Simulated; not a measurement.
# LaMgO3 (Pm-3m): single point with PBE0

Aim: the single point of LaMgO3 with PBE0.

All numbers are computed with an electronic-structure code; they aren't measurements. Logs are shortened: lines on timing, memory, paths and dates and some standing lists are left out, and cuts for length are marked.

### 1 The crystal as given

It takes space group Pm-3m (No. 221, cubic). Conventional cell: a = 3.946 Å, b = 3.946 Å, c = 3.946 Å, α = 90.00°, β = 90.00°, γ = 90.00°. Around La (site symmetry m-3m) lie 12 O at 2.79 Å. Around Mg (site symmetry m-3m) lie 6 O at 1.97 Å. O (site symmetry 4/mmm) has 2 Mg at 1.97 Å as nearest neighbours.

The cell comes from a database or a generator and needn't be the stable form of this composition.

### 2 Single point, PBE0

input

```
crystal:
  lattice:
    - [3.945789, 0.0, 0.0]
    - [0.0, 3.945789, 0.0]
    - [0.0, 0.0, 3.945789]
  atoms:
    - { symbol: La, position: [0.0, 0.0, 0.0] }
    - { symbol: Mg, position: [0.5, 0.5, 0.5] }
    - { symbol: O, position: [0.0, 0.5, 0.5] }
    - { symbol: O, position: [0.5, 0.0, 0.5] }
    - { symbol: O, position: [0.5, 0.5, 0.0] }
hamiltonian:
  xc: pbe0
  pseudopotentials: { kind: paw }
kpoints:
  mp_grid: { grid: [6, 6, 6] }
scf:
  occupations: { method: fermi_dirac, width: 0.05 }
output:
  forces: true
  stress: true
  eigenvalues: true
  write_density: true
  write_potential: true
  elf: true
  volumetric_format: npy
```

Potentials or basis: built-in PAW.

The program printed:

```text
Warning: output.stress: scf.convergence.dr2_threshold = 1e-7 eV (the SCF's general default) is looser than the 5e-10 eV advised for a printed stress (1e-10 eV for each atom of the cell: 5). What an SCF threshold leaves in a stress goes as its square root, and in the free energy as the threshold itself, and one threshold admits the most on a small cell: of the crystals measured, under no hybrid functional and no lock of the moments, on runs that ended without the residual-converged pass, on stresses that held no estimate of that error, the worst erred by over 100 MPa in a component at 1e-7 eV an atom and by under 5 at 1e-10. Set scf.convergence.dr2_threshold to 5e-10 eV or tighter. The threshold is an SCF's pass mark: one that does not reach it within its budget of iterations ends unconverged, or closes short of it on a stop that the run arms, and scf.convergence.dr2_threshold's page says what that costs each kind of run
Warning: output.stress: scf.exx.energy_threshold = 1e-6 eV is looser than the 5e-8 eV advised for a stress under a hybrid functional (1e-8 eV for each atom of the cell: 5). Every SCF of the exchange loop can meet its threshold on dr2 while the loop round them stops early: no threshold on dr2 bounds what that leaves in the stress. Set scf.exx.energy_threshold to 5e-8 eV or tighter. The threshold is the loop's pass mark: a loop that does not reach it within its budget of cycles ends unconverged, and scf.exx.energy_threshold's page has the law
GPUs: using 1 of 1 available (devices: 1).
Engine: dft, x86_64-unknown-linux-gnu
Pseudopotentials: kind: paw
Pseudopotential: La, paw, valence charge 11, recommended cutoff 420 eV (normal), La.paw
Pseudopotential: Mg, paw, valence charge 10, recommended cutoff 420 eV (normal), Mg.paw
Pseudopotential: O, paw, valence charge 6, recommended cutoff 420 eV (normal), O.paw
Functional definition: PBE0
  parameter a = 0.25
  parameter kappa = 0.804
  parameter beta = 0.06672455060314922
  exchange = (1 - a)*pbe_x(kappa = kappa, mu = beta*pi^2/3) + a*exact_x
  correlation = pbe_c(beta = beta)
device memory: the entry about to start is reckoned to put 0.7 GiB on a device that reports 36.3 GiB free (of which the cap on the GPU budget leaves the run 18.0 GiB)
GPU FFT provider: cuFFT
GPU libraries: cuBLAS 13.8.2, cuFFT 12.4.0, cuSOLVER 12.3.4
Crystal: 5 atoms, lattice volume = 61.433 Å³
Basis set: ecut = 420 eV, 1213 PW (Γ), exchange–correlation on 54×54×54 points (8 copies of the dense FFT grid, shifted against one another)
Bands: 25, of which v1, the nominal top of the filled ones, is band 20 counted from 1 (19 counted from 0)
Symmetry: 48 space group operations
Space group: Pm-3m (ITA 221), of the structure as read, at distance tolerance 3.9e-5 Å
k-points: 20 of 216
Non-local potential: La, projectors of the file, l = 0: 3, l = 1: 2, l = 2: 2, l = 3: 3
Non-local potential: Mg, projectors of the file, l = 0: 3, l = 1: 2, l = 2: 1
Non-local potential: O, projectors of the file, l = 0: 2, l = 1: 2, l = 2: 1
PAW form: soft (Blöchl's): semilocal exchange-correlation on the pseudo side does not see the compensation charge
PAW frozen core: La, regenerated for the run's functional, and the local potential with it (the file was generated under x = pbe(κ = 0.804, μ = 0.2195149727645171), c = pbe(β = 0.06672455060314922))
PAW frozen core: Mg, regenerated for the run's functional, and the local potential with it (the file was generated under x = pbe(κ = 0.804, μ = 0.2195149727645171), c = pbe(β = 0.06672455060314922))
PAW frozen core: O, regenerated for the run's functional, and the local potential with it (the file was generated under x = pbe(κ = 0.804, μ = 0.2195149727645171), c = pbe(β = 0.06672455060314922))
PAW one-centre angular grid: La, 590 points (default); XC on 64 Gauss nodes
PAW one-centre angular grid: Mg, 110 points (default); XC on 64 Gauss nodes
PAW one-centre angular grid: O, 110 points (default); XC on 64 Gauss nodes
Initial density: superposition of atomic densities (neutral atoms: chi_scale 0, normalization atom), corrected by the library's trained network
Initial wavefunctions: pseudopotential atomic-orbital guess
GPU buffer pool allocated for 19683 grid points (all kernels)
GPU transforms: local potential and band sums: pruned to the plane-wave sphere, on 27×27×27
Functional: x = pbe(κ = 0.804, μ = 0.2195149727645171), c = pbe(β = 0.06672455060314922), warm-up for x = 0.75 pbe(κ = 0.804, μ = 0.2195149727645171) + 0.25 exact, c = pbe(β = 0.06672455060314922)
SCF iter   1: F=—  HF=-9881.289366 eV  |F-HF|=—  |Δ(HF+E_count)|=         —  Δρ=1.62e-3  dr2=1.53e-3  ethr=1.77e-3  ⟨swp⟩=4.9  Hψ=2173  notcnv=0
preconditioner: auto → Kerker (q_TF=auto, 2.529 Å⁻¹)  [metal: Δε(μ)=0.046 eV  Ē_g=10.884 eV  σ=0.050 eV  W_gap=0.22  n_scr=18 (ndim 8)  ℏωp=25.5 eV  f_vac=0.000  D(μ)=6.54/eV (n_scr^D=80)]
SCF iter   2: F=—  HF=-9881.292667 eV  |F-HF|=—  |Δ(HF+E_count)|=   3.30e-3  Δρ=8.14e-4  dr2=3.68e-4  ethr=3.93e-6  ⟨swp⟩=4.8  Hψ=1813  notcnv=0
[... 80 lines left out ...]
GPU libraries: cuBLAS 13.8.2, cuFFT 12.4.0, cuSOLVER 12.3.4
GPU buffer pool allocated for 19683 grid points (all kernels)
GPU transforms: local potential and band sums: pruned to the plane-wave sphere, on 27×27×27
Exchange kernel: α = 0.2500, full range, Wigner–Seitz truncation, v(0) = 19209.3686 eV·Å³, q-mesh 6×6×6, nearest image of the exchange supercell L = 23.67 Å, pair-density grid 20×20×20, without the augmentation charges, whose exchange is taken in its separable form by FFT convolution over the k-point mesh (sized by the pseudopotential files, 27×27×27 at the most), smooth part of the exact exchange by density-matrix convolution in up to 6.85 GiB of GPU memory as planned if the GPU has room (build and FFT work areas not counted)
Frozen-core exchange: fock
SCF iter   1: F=—  HF=-9883.876648 eV  |F-HF|=—  |Δ(HF+E_count)|=         —  Δρ=9.08e-5  dr2=1.36e-5  ethr=1.59e-6  ⟨swp⟩=5.8  Hψ=1214  notcnv=0
preconditioner: auto → none  [insulator: Δε(μ)=0.219 eV  Ē_g=14.807 eV  σ=0.050 eV  W_gap=0.79  n_scr=18 (ndim 8)  ℏωp=25.5 eV  f_vac=0.000  D(μ)=0.96/eV (n_scr^D=6)]
SCF iter   2: F=—  HF=-9883.876803 eV  |F-HF|=—  |Δ(HF+E_count)|=   1.55e-4  Δρ=3.89e-5  dr2=3.55e-6  ethr=2.87e-9  ⟨swp⟩=6.0  Hψ=1543  notcnv=0  defer=3
SCF iter   3: F=—  HF=-9883.876810 eV  |F-HF|=—  |Δ(HF+E_count)|=   7.33e-6  Δρ=1.08e-5  dr2=1.56e-6  ethr=1.36e-9  ⟨swp⟩=6.5  Hψ=1386  notcnv=0  defer=12
Mixer restart at iter 3: flushing history
SCF iter   4: F=—  HF=-9883.876814 eV  |F-HF|=—  |Δ(HF+E_count)|=   3.42e-6  Δρ=2.34e-5  dr2=8.35e-7  ethr=2.10e-10  ⟨swp⟩=7.0  Hψ=1640  notcnv=0  defer=3
SCF iter   5: F=—  HF=-9883.876815 eV  |F-HF|=—  |Δ(HF+E_count)|=   1.59e-6  Δρ=2.49e-5  dr2=4.24e-7  ethr=2.10e-10  ⟨swp⟩=6.4  Hψ=1334  notcnv=0  defer=24
SCF iter   6: F=-9883.876816 eV  HF=-9883.876816 eV  |F-HF|=3.49e-9  |Δ(HF+E_count)|=   1.15e-6  Δρ=4.87e-6  dr2=7.54e-9  ethr=2.10e-10  ⟨swp⟩=6.5  Hψ=1580  notcnv=0  defer=11
SCF 6 converged in 6 iterations: F = -9883.876816 eV  dr2 = 7.54e-9
  Residual-converged pass: ⟨swp⟩=3.1  Hψ=1117  notcnv=0  max |occ|·‖R‖ = 2.3e-6 eV (tolerance 2.4e-6 eV)  dr2=7.82e-9  dr2_onsite=8.25e-10  max |Δocc| = 1.9e-10
hybrid outer 5: dexx = +9.464e-5 eV, tail = 1.12e-3 eV, Δε = 2.75e-2 eV (about 4.54e-3 eV left of the loop's levels)
GPU FFT provider: cuFFT
GPU libraries: cuBLAS 13.8.2, cuFFT 12.4.0, cuSOLVER 12.3.4
GPU buffer pool allocated for 19683 grid points (all kernels)
GPU transforms: local potential and band sums: pruned to the plane-wave sphere, on 27×27×27
Exchange kernel: α = 0.2500, full range, Wigner–Seitz truncation, v(0) = 19209.3686 eV·Å³, q-mesh 6×6×6, nearest image of the exchange supercell L = 23.67 Å, pair-density grid 20×20×20, without the augmentation charges, whose exchange is taken in its separable form by FFT convolution over the k-point mesh (sized by the pseudopotential files, 27×27×27 at the most), smooth part of the exact exchange by density-matrix convolution in up to 6.85 GiB of GPU memory as planned if the GPU has room (build and FFT work areas not counted)
Frozen-core exchange: fock
SCF iter   1: F=—  HF=-9883.876817 eV  |F-HF|=—  |Δ(HF+E_count)|=         —  Δρ=5.16e-6  dr2=9.19e-9  ethr=6.21e-10  ⟨swp⟩=9.8  Hψ=1538  notcnv=0
preconditioner: auto → none  [insulator: Δε(μ)=0.249 eV  Ē_g=14.808 eV  σ=0.050 eV  W_gap=0.84  n_scr=18 (ndim 8)  ℏωp=25.5 eV  f_vac=0.000  D(μ)=0.85/eV (n_scr^D=0)]
SCF iter   2: F=-9883.876817 eV  HF=-9883.876817 eV  |F-HF|=7.13e-10  |Δ(HF+E_count)|=   1.30e-9  Δρ=1.78e-6  dr2=1.05e-9  ethr=2.31e-11  ⟨swp⟩=6.3  Hψ=1508  notcnv=0  defer=7
SCF 7 converged in 2 iterations: F = -9883.876817 eV  dr2 = 1.05e-9
  Residual-converged pass: ⟨swp⟩=2.8  Hψ=913  notcnv=0  max |occ|·‖R‖ = 2.4e-6 eV (tolerance 2.4e-6 eV)  dr2=1.07e-9  dr2_onsite=1.09e-10  max |Δocc| = 7.9e-12
hybrid outer 6: dexx = +1.733e-9 eV, tail = 2.52e-9 eV, Δε = 1.49e-4 eV (about 8.68e-5 eV left of the loop's levels), ΔF = 2.05e-26 eV/Å (tail 8.76e-27)
hybrid SCF converged: 6 outer / 31 inner (+10 warm-up), last move |dexx| = 1.73e-9 eV, tail = 2.52e-9 eV
Stability not checked: this state was not tested for a lower state beside it, because the functional holds exact exchange (a hybrid, or Hartree-Fock), whose exchange loop this test does not read (fock_operator; see scf.lower_state_search)
Free energy (F): -9883.876817 eV
Frozen-core exchange: fock
Harris-Foulkes:  -9883.876817 eV  (|F-HF|=7.13e-10)
Internal energy: -9883.867780 eV  (E = F + TS)
E sigma→0 (E₀):  -9883.872299 eV
Entropy (-TS):   -0.009037 eV (-1.807 meV/atom)
Fermi energy:    8.537664 eV
--- Per-component energies (eV) ---
  E_band       = -369.098676
  E_kinetic    = 794.218777
  E_local      = -2661.831236  (includes V_loc(G=0)·N_el)
  E_nonlocal   = 329.706598
  E_hartree    = 967.104343
  E_xc         = -302.789091
  E_vxc        = -363.267101  (∫ρ·V_xc dr)
  E_exx        = -146.794877  (= α·E_x^exact, valence–valence)
  E_paw        = -6124.468431  (= ΣΔE_a)
  E_vpaw       = -108.552243  (= ΣTr[D̂ρ^β])
  E_aug_tail   = 0.007052  (compensation charges beyond the density's cutoff)
  E_ewald      = -2738.734940
  E_core_change = -0.285975  (= ΣΔE_core)
  E_smearing   = -0.009037  (= −TS)
  E_closure    = -0.000000  (closes the sum)
  Σ components = -9883.876817   (vs F -9883.876817, Δ=1.82e-12)
--- Forces (eV/Å), atoms counted from 1 ---
  atom   1  La    -0.00000000    -0.00000000     0.00000000
  atom   2  Mg     0.00000000     0.00000000     0.00000000
  atom   3  O     -0.00000000    -0.00000000    -0.00000000
  atom   4  O      0.00000000     0.00000000     0.00000000
  atom   5  O     -0.00000000    -0.00000000    -0.00000000
  max |Σ_I F_I| component: 9.73e-27 eV/Å
--- Stress (GPa, compression-positive) ---
       -4.667938       0.000000       0.000000
       -0.000000      -4.667938       0.000000
        0.000000       0.000000      -4.667938
  P = ⅓ Tr σ = -4.6679 GPa (-46.679 kbar)
--- Band table (eV; the first three rows and the last of 20) ---
  k-point 0: bands = ["-67.3128", "-32.2393", "-32.2393", "-32.2393", "-24.6979", "-10.4693", "-8.9575", "-8.9575", "-7.0325", "-7.0325", "-7.0325", "4.9983", "4.9983", "4.9983", "7.0927", "7.0927", "7.0927", "9.1627", "9.1627", "9.1627", "13.6197", "13.6197", "15.9589", "16.1187", "16.1187"]
  k-point 1: bands = ["-67.3128", "-32.2408", "-32.2392", "-32.2392", "-24.6845", "-10.5332", "-9.1526", "-8.9454", "-7.0055", "-7.0055", "-6.7533", "4.9619", "4.9619", "5.0330", "6.7641", "6.9437", "6.9437", "8.2369", "8.9263", "8.9263", "14.0673", "14.1872", "15.8896", "16.0304", "16.0304"]
  k-point 2: bands = ["-67.3128", "-32.2439", "-32.2390", "-32.2390", "-24.6573", "-10.7147", "-9.3540", "-8.9214", "-6.9504", "-6.9504", "-6.3390", "4.8253", "4.8253", "5.2725", "6.2170", "6.8315", "6.8315", "6.9738", "8.0523", "8.0523", "15.0616", "15.2786", "15.8309", "16.0215", "16.0215"]
  k-point 19: bands = ["-67.3129", "-32.2444", "-32.2444", "-32.2444", "-24.5559", "-9.4159", "-9.4159", "-9.4159", "-7.4777", "-7.4777", "-7.4777", "3.0055", "5.8539", "5.8539", "5.8539", "7.4874", "7.4874", "8.9846", "8.9846", "8.9846", "15.6464", "15.6464", "15.6464", "15.8017", "15.8017"]
```

Run time: 35 s. Hardware: 1 × NVIDIA H100 80GB HBM3 with 2 threads of AMD EPYC 7R13 (Zen 3), shared host; peak memory 3.5 GiB.

Results:

```
Free energy            : -9883.8768 eV
Pressure               : -4.7 GPa
Band gap on the k mesh : none (metal or under the smearing width)
```

Levels at points of the mesh, in eV from the Fermi level:
```
              k point  band 17  band 18  band 19  band 20  band 21  band 22
   (0.00, 0.00, 0.00)    -1.44     0.63     0.63     0.63     5.08     5.08
  (0.00, 0.00, -0.50)    -1.65    -1.65    -0.83    -0.83     7.06     7.27
 (0.00, -0.50, -0.50)    -1.49    -1.49    -1.06     0.57     7.11     7.11
(-0.50, -0.50, -0.50)    -1.05     0.45     0.45     0.45     7.11     7.11
```

Caveat: the magnetic or orbital state may not be the lowest; the pressure holds a Pulay correction of +0.4 GPa for the finite cutoff; an odd number of electrons without spin polarisation forces a metal; a magnetic or distorted state may lie lower; the PAW data sets come from PBE, with cores solved anew for the run's functional, which leaves a small shift of forces and pressure; the thresholds are loose for stress. Spin-orbit coupling is left out, which matters for the levels of La.
